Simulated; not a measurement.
**GaAs: an energy map of one atom**

Aim: for GaAs, map the energy of atom 1 (Ga) over a plane.

Computed with an electronic-structure code (DFT r2SCAN, scalar-relativistic, plane waves, PAW, unless a step's input says otherwise).

### 1 The starting structure

It takes space group F-43m (No. 216, cubic). Conventional cell: a = 5.654 Å, b = 5.654 Å, c = 5.654 Å, α = 90.00°, β = 90.00°, γ = 90.00°. Ga (site symmetry -43m) has 4 As at 2.45 Å in its first shell of neighbours. Around As (site symmetry -43m) lie 4 Ga at 2.45 Å.

As a file:

```xyz
2
Lattice="0.0000 2.8268 2.8268 2.8268 0.0000 2.8268 2.8268 2.8268 0.0000" Properties=species:S:1:pos:R:3 pbc="T T T"
Ga    0.0000    0.0000    0.0000
As    4.2403    4.2403    4.2403
```

The cell is taken as given, not relaxed at this level.

### 2 The reference cell

Reference values: F = -8655.7539 eV; pressure 0.50 GPa; largest force 0.000 eV/Å; gap on the mesh 1.02 eV. It was computed beforehand with the settings of the runs below.

### 3 Next: an energy map of one atom

Atom 1 (Ga) is moved by p along (0.707, 0.707, 0.000) and q along (0.000, 0.000, 1.000) (Å), all else fixed; its images in the other cells move with it. Points alike by symmetry are run once.

### 4 p = -0.450, q = -0.450

Input file input.yaml:

```yaml
crystal:
  lattice:
    - [0.0, 2.82685, 2.82685]
    - [2.82685, 0.0, 2.82685]
    - [2.82685, 2.82685, 0.0]
  atoms:
    - { symbol: Ga, position: [-0.0795938943, -0.0795938943, -0.0329688705] }
    - { symbol: As, position: [0.75, 0.75, 0.75] }
basis:
  ecutwfc: 500
kpoints:
  mp_grid: { grid: [8, 8, 8] }
hamiltonian:
  xc: r2scan
scf:
  occupations: { method: gaussian, width: 0.05 }
output:
  forces: true
  stress: true
  eigenvalues: true
```

The run is started by

```sh
$ dft run input.yaml --threads 1 --pin off --max-ram 2560MiB --backend cpu --events-out ev --progress --plain --runs-dir out
```

Log (excerpt; [...] marks lines left out):

```text
Warning: RAYON_NUM_THREADS=1 ignored (pool sized by the plan → 1); use --threads N
[...]
Pseudopotentials: kind: paw
Pseudopotential: Ga, paw, valence charge 13, recommended cutoff 500 eV (meta_gga), Ga.paw
Pseudopotential: As, paw, valence charge 15, recommended cutoff 500 eV (meta_gga), As.paw
Functional definition: r2SCAN
[...]
Crystal: 2 atoms, lattice volume = 45.179 Å³
Basis set: ecut = 500 eV, 1139 PW (Γ), exchange–correlation on 120×120×120 points (64 copies of the dense FFT grid, shifted against one another)
Bands: 18, of which v1, the nominal top of the filled ones, is band 14 counted from 1 (13 counted from 0)
Symmetry: 2 space group operations
Space group: Cm (ITA 8), of the structure as read, at distance tolerance 3.6e-5 Å
k-points: 150 of 512 (time reversal used)
[...]
SCF iter   1: F=—  HF=-8652.000045 eV  |F-HF|=—  |Δ(HF+E_count)|=         —  Δρ=7.64e-3  dr2=1.28e-2  dr2_τ=1.35e-2  ethr=1.77e-3  ⟨swp⟩=5.9  Hψ=13272  notcnv=0
[...]
SCF iter   8: F=-8652.009848 eV  HF=-8652.009848 eV  |F-HF|=7.84e-9  |Δ(HF+E_count)|=   1.79e-7  Δρ=4.71e-6  dr2=1.26e-8  dr2_τ=1.42e-10  ethr=3.57e-10  ⟨swp⟩=5.2  Hψ=12349  notcnv=0
[...]
SCF converged after 8 iterations
Free energy (F): -8652.009848 eV
[...]
E sigma→0 (E₀):  -8652.009512 eV
Entropy (-TS):   -0.000673 eV (-0.336 meV/atom)
Fermi energy:    8.277285 eV
[...]
--- Forces (eV/Å), atoms counted from 1 ---
  atom   1  Ga     9.95028960     9.95028960     9.10622187
  atom   2  As    -9.95030830    -9.95030830    -9.10624350
[...]
--- Stress (GPa, compression-positive) ---
       28.820530      32.233495      28.954120
       32.233495      28.820530      28.954120
       28.954118      28.954118      21.476919
  P = ⅓ Tr σ = 26.3727 GPa (263.727 kbar)
--- Band table (eV; the first three rows and the last of 150) ---
  k-point 0: bands = ["-28.3247", "-28.1818", "-28.1658", "-28.0129", "-28.0121", "-9.0608", "-8.3911", "-8.3706", "-8.1111", "-8.1102", "-5.3822", "5.9414", "8.3342", "8.3887", "8.7576", "11.3740", "11.7683", "14.4296"]
[...]
```

It took 36 s on 1 thread of Intel Xeon at 2.50GHz (Skylake/Cascade Lake), shared host; peak memory 0.59 GiB.

### 5 p = -0.450, q = 0.000

input.yaml: that of step 4 with these lines changed.

```diff
@@ -6,3 +6,3 @@
   atoms:
-    - { symbol: Ga, position: [-0.0795938943, -0.0795938943, -0.0329688705] }
+    - { symbol: Ga, position: [0.0, 0.0, -0.1125627648] }
     - { symbol: As, position: [0.75, 0.75, 0.75] }
```

The run is started by

```sh
$ dft run input.yaml --threads 1 --pin off --max-ram 2560MiB --backend cpu --events-out ev --progress --plain --runs-dir out
```

Log (excerpt; [...] marks lines left out):

```text
Warning: RAYON_NUM_THREADS=1 ignored (pool sized by the plan → 1); use --threads N
[...]
[... 4 set-up lines as earlier in the session ...]
[...]
Crystal: 2 atoms, lattice volume = 45.179 Å³
Basis set: ecut = 500 eV, 1139 PW (Γ), exchange–correlation on 120×120×120 points (64 copies of the dense FFT grid, shifted against one another)
Bands: 18, of which v1, the nominal top of the filled ones, is band 14 counted from 1 (13 counted from 0)
[... 2 set-up lines as earlier in the session ...]
k-points: 150 of 512 (time reversal used)
[...]
SCF iter   1: F=—  HF=-8654.744327 eV  |F-HF|=—  |Δ(HF+E_count)|=         —  Δρ=7.82e-3  dr2=1.10e-2  dr2_τ=5.97e-3  ethr=1.77e-3  ⟨swp⟩=5.8  Hψ=13733  notcnv=0
[...]
SCF iter   7: F=-8654.753854 eV  HF=-8654.753854 eV  |F-HF|=4.94e-9  |Δ(HF+E_count)|=   4.95e-8  Δρ=3.74e-6  dr2=2.84e-9  dr2_τ=1.07e-10  ethr=3.57e-10  ⟨swp⟩=5.1  Hψ=12194  notcnv=0
[...]
SCF converged after 7 iterations
Free energy (F): -8654.753854 eV
[...]
E sigma→0 (E₀):  -8654.753824 eV
Entropy (-TS):   -0.000059 eV (-0.030 meV/atom)
Fermi energy:    8.561721 eV
[...]
--- Forces (eV/Å), atoms counted from 1 ---
  atom   1  Ga     3.26598264     3.26598264     2.91844377
  atom   2  As    -3.26597958    -3.26597958    -2.91844670
[...]
--- Stress (GPa, compression-positive) ---
        5.233184       7.137929      10.026972
        7.137929       5.233184      10.026972
       10.026972      10.026972      10.551069
  P = ⅓ Tr σ = 7.0058 GPa (70.058 kbar)
--- Band table (eV; the first three rows and the last of 150) ---
  k-point 0: bands = ["-27.9489", "-27.9172", "-27.8744", "-27.8350", "-27.8343", "-7.9127", "-7.6652", "-7.6445", "-7.5724", "-7.5663", "-5.2751", "6.4755", "8.1064", "8.6071", "8.9123", "11.5890", "12.0055", "13.3093"]
[...]
```

It took 38 s on 1 thread of Intel Xeon at 2.50GHz (Skylake/Cascade Lake), shared host; peak memory 0.59 GiB.

### 6 At p = -0.450, q = 0.450

input.yaml: that of step 5 with these lines changed.

```diff
@@ -6,3 +6,3 @@
   atoms:
-    - { symbol: Ga, position: [0.0, 0.0, -0.1125627648] }
+    - { symbol: Ga, position: [0.0795938943, 0.0795938943, -0.192156659] }
     - { symbol: As, position: [0.75, 0.75, 0.75] }
```

The run is started by

```sh
$ dft run input.yaml --threads 1 --pin off --max-ram 2560MiB --backend cpu --events-out ev --progress --plain --runs-dir out
```

Log (excerpt; [...] marks lines left out):

```text
Warning: RAYON_NUM_THREADS=1 ignored (pool sized by the plan → 1); use --threads N
[...]
[... 4 set-up lines as earlier in the session ...]
[...]
Crystal: 2 atoms, lattice volume = 45.179 Å³
Basis set: ecut = 500 eV, 1139 PW (Γ), exchange–correlation on 120×120×120 points (64 copies of the dense FFT grid, shifted against one another)
Bands: 18, of which v1, the nominal top of the filled ones, is band 14 counted from 1 (13 counted from 0)
[... 2 set-up lines as earlier in the session ...]
k-points: 150 of 512 (time reversal used)
[...]
SCF iter   1: F=—  HF=-8654.850707 eV  |F-HF|=—  |Δ(HF+E_count)|=         —  Δρ=9.29e-3  dr2=1.55e-2  dr2_τ=5.39e-3  ethr=1.77e-3  ⟨swp⟩=5.8  Hψ=13497  notcnv=0
[...]
SCF iter   6: F=-8654.859093 eV  HF=-8654.859093 eV  |F-HF|=5.40e-8  |Δ(HF+E_count)|=   6.00e-7  Δρ=1.75e-5  dr2=6.65e-8  dr2_τ=1.64e-9  ethr=3.57e-10  ⟨swp⟩=3.8  Hψ=13050  notcnv=0
[...]
SCF converged after 6 iterations
Free energy (F): -8654.859093 eV
[...]
E sigma→0 (E₀):  -8654.858964 eV
Entropy (-TS):   -0.000258 eV (-0.129 meV/atom)
Fermi energy:    8.577545 eV
[...]
--- Forces (eV/Å), atoms counted from 1 ---
  atom   1  Ga     0.13658562     0.13658562    -1.95059841
  atom   2  As    -0.13655181    -0.13655181     1.95055251
[...]
--- Stress (GPa, compression-positive) ---
        6.614363      -6.055874       1.119040
       -6.055874       6.614363       1.119040
        1.119042       1.119042       2.699385
  P = ⅓ Tr σ = 5.3094 GPa (53.094 kbar)
--- Band table (eV; the first three rows and the last of 150) ---
  k-point 0: bands = ["-27.8991", "-27.8987", "-27.8074", "-27.7943", "-27.7869", "-7.8242", "-7.7189", "-7.6847", "-7.6096", "-7.6069", "-5.2414", "6.6313", "7.4315", "8.4553", "8.9642", "12.1712", "12.9591", "13.1194"]
[...]
```

Wall time 37 s (1 thread of Intel Xeon at 2.50GHz (Skylake/Cascade Lake), shared host); peak memory 0.59 GiB.

### 7 Point p = 0.000, q = -0.450

input.yaml: that of step 6 with these lines changed.

```diff
@@ -6,3 +6,3 @@
   atoms:
-    - { symbol: Ga, position: [0.0795938943, 0.0795938943, -0.192156659] }
+    - { symbol: Ga, position: [-0.0795938943, -0.0795938943, 0.0795938943] }
     - { symbol: As, position: [0.75, 0.75, 0.75] }
```

The run is started by

```sh
$ dft run input.yaml --threads 1 --pin off --max-ram 2560MiB --backend cpu --events-out ev --progress --plain --runs-dir out
```

Log (excerpt; [...] marks lines left out):

```text
[...]
SCF converged after 6 iterations
Free energy (F): -8654.869115 eV
[...]
E sigma→0 (E₀):  -8654.869038 eV
Entropy (-TS):   -0.000154 eV (-0.077 meV/atom)
Fermi energy:    8.588773 eV
[...]
--- Forces (eV/Å), atoms counted from 1 ---
  atom   1  Ga    -0.00000000     0.00000000     3.59406868
  atom   2  As     0.00000000     0.00000000    -3.59408860
[...]
--- Stress (GPa, compression-positive) ---
        8.406880      11.973082      -0.000000
       11.973082       8.406880       0.000000
        0.000000       0.000000       1.525697
  P = ⅓ Tr σ = 6.1132 GPa (61.132 kbar)
--- Band table (eV; the first three rows and the last of 95) ---
  k-point 0: bands = ["-27.9227", "-27.9123", "-27.8626", "-27.8295", "-27.8241", "-7.8409", "-7.7070", "-7.6070", "-7.5676", "-7.5606", "-5.2621", "6.2708", "8.2801", "8.5884", "8.9686", "11.6781", "11.9150", "13.2895"]
[...]
```

It took 21 s on 1 thread of Intel Xeon at 2.50GHz (Skylake/Cascade Lake), shared host; peak memory 0.55 GiB.

### 8 At p = -0.450, q = -0.225

input.yaml: that of step 7 with these lines changed.

```diff
@@ -6,3 +6,3 @@
   atoms:
-    - { symbol: Ga, position: [-0.0795938943, -0.0795938943, 0.0795938943] }
+    - { symbol: Ga, position: [-0.0397969471, -0.0397969471, -0.0727658176] }
     - { symbol: As, position: [0.75, 0.75, 0.75] }
```

The run is started by

```sh
$ dft run input.yaml --threads 1 --pin off --max-ram 2560MiB --backend cpu --events-out ev --progress --plain --runs-dir out
```

Log (excerpt; [...] marks lines left out):

```text
[...]
SCF converged after 6 iterations
Free energy (F): -8653.737543 eV
[...]
E sigma→0 (E₀):  -8653.737468 eV
Entropy (-TS):   -0.000150 eV (-0.075 meV/atom)
Fermi energy:    8.516328 eV
[...]
--- Forces (eV/Å), atoms counted from 1 ---
  atom   1  Ga     5.97260070     5.97260070     6.13795598
  atom   2  As    -5.97261270    -5.97261270    -6.13797579
[...]
--- Stress (GPa, compression-positive) ---
       13.388037      17.348016      18.603085
       17.348016      13.388037      18.603085
       18.603084      18.603084      16.487029
  P = ⅓ Tr σ = 14.4210 GPa (144.210 kbar)
--- Band table (eV; the first three rows and the last of 150) ---
  k-point 0: bands = ["-28.0788", "-27.9950", "-27.9831", "-27.8931", "-27.8924", "-8.3959", "-7.9354", "-7.9241", "-7.7864", "-7.7849", "-5.3195", "6.1927", "8.4598", "8.5060", "8.8554", "11.3962", "11.6115", "13.8749"]
[...]
```

Run time: 30 s. Hardware: 1 thread of Intel Xeon at 2.50GHz (Skylake/Cascade Lake), shared host; peak memory 0.58 GiB.

### 9 p = -0.450, q = 0.225

input.yaml: that of step 8 with these lines changed.

```diff
@@ -6,3 +6,3 @@
   atoms:
-    - { symbol: Ga, position: [-0.0397969471, -0.0397969471, -0.0727658176] }
+    - { symbol: Ga, position: [0.0397969471, 0.0397969471, -0.1523597119] }
     - { symbol: As, position: [0.75, 0.75, 0.75] }
@@ -20 +20,5 @@
   eigenvalues: true
+  write_density: true
+  write_potential: true
+  elf: true
+  volumetric_format: npy
```

The run is started by

```sh
$ dft run input.yaml --threads 1 --pin off --max-ram 2560MiB --backend cpu --events-out ev --progress --plain --runs-dir out
```

Log (excerpt; [...] marks lines left out):

```text
Warning: RAYON_NUM_THREADS=1 ignored (pool sized by the plan → 1); use --threads N
[...]
[... 4 set-up lines as earlier in the session ...]
[...]
Crystal: 2 atoms, lattice volume = 45.179 Å³
Basis set: ecut = 500 eV, 1139 PW (Γ), exchange–correlation on 120×120×120 points (64 copies of the dense FFT grid, shifted against one another)
Bands: 18, of which v1, the nominal top of the filled ones, is band 14 counted from 1 (13 counted from 0)
[... 2 set-up lines as earlier in the session ...]
k-points: 150 of 512 (time reversal used)
[...]
SCF iter   1: F=—  HF=-8655.073880 eV  |F-HF|=—  |Δ(HF+E_count)|=         —  Δρ=8.79e-3  dr2=1.34e-2  dr2_τ=5.09e-3  ethr=1.77e-3  ⟨swp⟩=5.9  Hψ=13345  notcnv=0
[...]
SCF iter   8: F=-8655.082340 eV  HF=-8655.082340 eV  |F-HF|=2.96e-9  |Δ(HF+E_count)|=   1.25e-7  Δρ=6.15e-6  dr2=2.43e-8  dr2_τ=1.61e-10  ethr=3.57e-10  ⟨swp⟩=9.0  Hψ=18302  notcnv=0
[...]
SCF converged after 8 iterations
Free energy (F): -8655.082340 eV
[...]
E sigma→0 (E₀):  -8655.082178 eV
Entropy (-TS):   -0.000325 eV (-0.162 meV/atom)
Fermi energy:    8.563075 eV
[...]
--- Forces (eV/Å), atoms counted from 1 ---
  atom   1  Ga     1.43446341     1.43446341     0.10795725
  atom   2  As    -1.43449661    -1.43449661    -0.10792832
[...]
--- Stress (GPa, compression-positive) ---
        3.490765      -0.222807       4.361397
       -0.222807       3.490765       4.361397
        4.361397       4.361397       5.757846
  P = ⅓ Tr σ = 4.2465 GPa (42.465 kbar)
--- Band table (eV; the first three rows and the last of 150) ---
  k-point 0: bands = ["-27.8989", "-27.8944", "-27.8210", "-27.8113", "-27.8057", "-7.6966", "-7.6049", "-7.6026", "-7.5094", "-7.5074", "-5.2551", "6.8837", "7.4199", "8.6071", "8.9356", "12.1907", "12.5090", "12.7366"]
[...]
```

It took 46 s on 1 thread of Intel Xeon at 2.50GHz (Skylake/Cascade Lake), shared host; peak memory 0.58 GiB.

The maps below are laid out on this run's own conventional cell (a, b, c = 6.924, 3.998, 3.998 Å).

Density in a lattice plane of the grid's cell (edges 6.92 and 4.00 Å, at 0.000 of the third edge), which holds Ga and As.

Ten even steps from ' ' (0.02 e/Å³) to '@' (41.94 e/Å³):
```
                                                
                                                
                                                
                                                
                                                
                                                
                                      ..        
                                  ..--==..      
  ::--..                        ..==##==..      
==@@++                          ..==--..        
++++..                            ..          ..
                                                
```
Columns run along the first of these edges and rows up along the second, over one cell in 24 and 12 even steps from the bottom left corner. Atoms in the plane (fractional): Ga at (0.04, 0.15), As at (0.75, 0.25).

ELF in the same plane.

Ten even steps from '0' (0.01) to '9' (0.78):
```
222210000013688888874222
222100000012567776433222
431000000001234321134555
642100000000000001368998
753211110000000014799999
753222221000000258899998
633222221000002577656788
421123321000024675224797
100023310000146752315984
020133210000367742258852
001232100002578755689630
012221000003688888897321
```
Columns run along the first of these edges and rows up along the second, over one cell in 24 and 12 even steps from the bottom left corner. Atoms in the plane (fractional): Ga at (0.04, 0.15), As at (0.75, 0.25).

Both are smooth fields of the valence electrons: close to the nuclei they are not physical.

Maxima of ELF outside the ion cores: 0.80 on the As–Ga line, 1.1 Å from As; 0.69 beside As, off the lines to its neighbours, 1.1 Å from As.

### 10 At p = -0.225, q = -0.450

input.yaml: that of step 9 with these lines changed.

```diff
@@ -6,3 +6,3 @@
   atoms:
-    - { symbol: Ga, position: [0.0397969471, 0.0397969471, -0.1523597119] }
+    - { symbol: Ga, position: [-0.0795938943, -0.0795938943, 0.0233125119] }
     - { symbol: As, position: [0.75, 0.75, 0.75] }
@@ -20,5 +20 @@
   eigenvalues: true
-  write_density: true
-  write_potential: true
-  elf: true
-  volumetric_format: npy
```

The run is started by

```sh
$ dft run input.yaml --threads 1 --pin off --max-ram 2560MiB --backend cpu --events-out ev --progress --plain --runs-dir out
```

Log (excerpt; [...] marks lines left out):

```text
Warning: RAYON_NUM_THREADS=1 ignored (pool sized by the plan → 1); use --threads N
[...]
[... 4 set-up lines as earlier in the session ...]
[...]
Crystal: 2 atoms, lattice volume = 45.179 Å³
Basis set: ecut = 500 eV, 1139 PW (Γ), exchange–correlation on 120×120×120 points (64 copies of the dense FFT grid, shifted against one another)
Bands: 18, of which v1, the nominal top of the filled ones, is band 14 counted from 1 (13 counted from 0)
[... 2 set-up lines as earlier in the session ...]
k-points: 150 of 512 (time reversal used)
[...]
SCF iter   1: F=—  HF=-8654.200751 eV  |F-HF|=—  |Δ(HF+E_count)|=         —  Δρ=7.69e-3  dr2=1.15e-2  dr2_τ=7.15e-3  ethr=1.77e-3  ⟨swp⟩=5.7  Hψ=12982  notcnv=0
[...]
SCF iter   6: F=-8654.210398 eV  HF=-8654.210398 eV  |F-HF|=9.75e-9  |Δ(HF+E_count)|=   4.50e-8  Δρ=1.08e-5  dr2=4.50e-8  dr2_τ=1.62e-9  ethr=3.57e-10  ⟨swp⟩=6.5  Hψ=12875  notcnv=0
[...]
SCF converged after 6 iterations
Free energy (F): -8654.210398 eV
[...]
E sigma→0 (E₀):  -8654.210332 eV
Entropy (-TS):   -0.000132 eV (-0.066 meV/atom)
Fermi energy:    8.509207 eV
[...]
--- Forces (eV/Å), atoms counted from 1 ---
  atom   1  Ga     4.25535442     4.25535442     4.77151773
  atom   2  As    -4.25537558    -4.25537558    -4.77150034
[...]
--- Stress (GPa, compression-positive) ---
       13.423176      16.850404      11.371147
       16.850404      13.423176      11.371147
       11.371151      11.371151       5.916128
  P = ⅓ Tr σ = 10.9208 GPa (109.208 kbar)
--- Band table (eV; the first three rows and the last of 150) ---
  k-point 0: bands = ["-28.0119", "-27.9583", "-27.9253", "-27.8624", "-27.8595", "-8.1915", "-7.8467", "-7.7949", "-7.7116", "-7.7083", "-5.2907", "6.1395", "8.3903", "8.5285", "8.9161", "11.4530", "11.8649", "13.6900"]
[...]
```

Run time: 31 s. Hardware: 1 thread of Intel Xeon at 2.50GHz (Skylake/Cascade Lake), shared host; peak memory 0.59 GiB.

### 11 At p = -0.225, q = 0.000

input.yaml: that of step 10 with these lines changed.

```diff
@@ -6,3 +6,3 @@
   atoms:
-    - { symbol: Ga, position: [-0.0795938943, -0.0795938943, 0.0233125119] }
+    - { symbol: Ga, position: [0.0, 0.0, -0.0562813824] }
     - { symbol: As, position: [0.75, 0.75, 0.75] }
```

The run is started by

```sh
$ dft run input.yaml --threads 1 --pin off --max-ram 2560MiB --backend cpu --events-out ev --progress --plain --runs-dir out
```

Log (excerpt; [...] marks lines left out):

```text
[...]
SCF converged after 7 iterations
Free energy (F): -8655.511100 eV
[...]
E sigma→0 (E₀):  -8655.511100 eV
Fermi energy:    8.696125 eV
[...]
--- Forces (eV/Å), atoms counted from 1 ---
  atom   1  Ga     1.54129868     1.54129868     0.69368396
  atom   2  As    -1.54130217    -1.54130217    -0.69368958
[...]
--- Stress (GPa, compression-positive) ---
        1.681983       1.906068       4.258385
        1.906068       1.681983       4.258385
        4.258385       4.258385       2.702180
  P = ⅓ Tr σ = 2.0220 GPa (20.220 kbar)
--- Band table (eV; the first three rows and the last of 150) ---
  k-point 0: bands = ["-27.8802", "-27.8677", "-27.8448", "-27.8302", "-27.8285", "-7.4648", "-7.3890", "-7.3819", "-7.3053", "-7.3040", "-5.2684", "7.1831", "7.9845", "8.4986", "8.9495", "11.7154", "11.8755", "12.5829"]
[...]
```

Run time: 31 s. Hardware: 1 thread of Intel Xeon at 2.50GHz (Skylake/Cascade Lake), shared host; peak memory 0.59 GiB.

### 12 Point p = -0.225, q = 0.450

input.yaml: that of step 11 with these lines changed.

```diff
@@ -6,3 +6,3 @@
   atoms:
-    - { symbol: Ga, position: [0.0, 0.0, -0.0562813824] }
+    - { symbol: Ga, position: [0.0795938943, 0.0795938943, -0.1358752766] }
     - { symbol: As, position: [0.75, 0.75, 0.75] }
```

The run is started by

```sh
$ dft run input.yaml --threads 1 --pin off --max-ram 2560MiB --backend cpu --events-out ev --progress --plain --runs-dir out
```

Log (excerpt; [...] marks lines left out):

```text
Warning: RAYON_NUM_THREADS=1 ignored (pool sized by the plan → 1); use --threads N
[...]
[... 4 set-up lines as earlier in the session ...]
[...]
Crystal: 2 atoms, lattice volume = 45.179 Å³
Basis set: ecut = 500 eV, 1139 PW (Γ), exchange–correlation on 120×120×120 points (64 copies of the dense FFT grid, shifted against one another)
Bands: 18, of which v1, the nominal top of the filled ones, is band 14 counted from 1 (13 counted from 0)
[... 2 set-up lines as earlier in the session ...]
k-points: 150 of 512 (time reversal used)
[...]
SCF iter   1: F=—  HF=-8654.863725 eV  |F-HF|=—  |Δ(HF+E_count)|=         —  Δρ=8.10e-3  dr2=1.17e-2  dr2_τ=5.47e-3  ethr=1.77e-3  ⟨swp⟩=5.9  Hψ=14065  notcnv=0
[...]
SCF iter   6: F=-8654.872821 eV  HF=-8654.872821 eV  |F-HF|=1.50e-7  |Δ(HF+E_count)|=   5.90e-7  Δρ=2.01e-5  dr2=7.74e-8  dr2_τ=2.26e-9  ethr=3.57e-10  ⟨swp⟩=3.6  Hψ=12633  notcnv=0
[...]
SCF converged after 6 iterations
Free energy (F): -8654.872821 eV
[...]
E sigma→0 (E₀):  -8654.872671 eV
Entropy (-TS):   -0.000299 eV (-0.150 meV/atom)
Fermi energy:    8.574749 eV
[...]
--- Forces (eV/Å), atoms counted from 1 ---
  atom   1  Ga    -0.01160395    -0.01160395    -3.17094047
  atom   2  As     0.01160440     0.01160440     3.17094415
[...]
--- Stress (GPa, compression-positive) ---
        7.918917     -10.352046       0.475962
      -10.352046       7.918917       0.475962
        0.475961       0.475961       1.704375
  P = ⅓ Tr σ = 5.8474 GPa (58.474 kbar)
--- Band table (eV; the first three rows and the last of 150) ---
  k-point 0: bands = ["-27.9175", "-27.9121", "-27.8473", "-27.8201", "-27.8166", "-7.8324", "-7.7076", "-7.6259", "-7.5753", "-7.5724", "-5.2580", "6.3650", "7.9971", "8.5921", "8.9401", "11.7639", "12.3173", "13.2019"]
[...]
```

Run time: 36 s. Hardware: 1 thread of Intel Xeon at 2.50GHz (Skylake/Cascade Lake), shared host; peak memory 0.6 GiB.

(Part 1 of 2 ends here.)
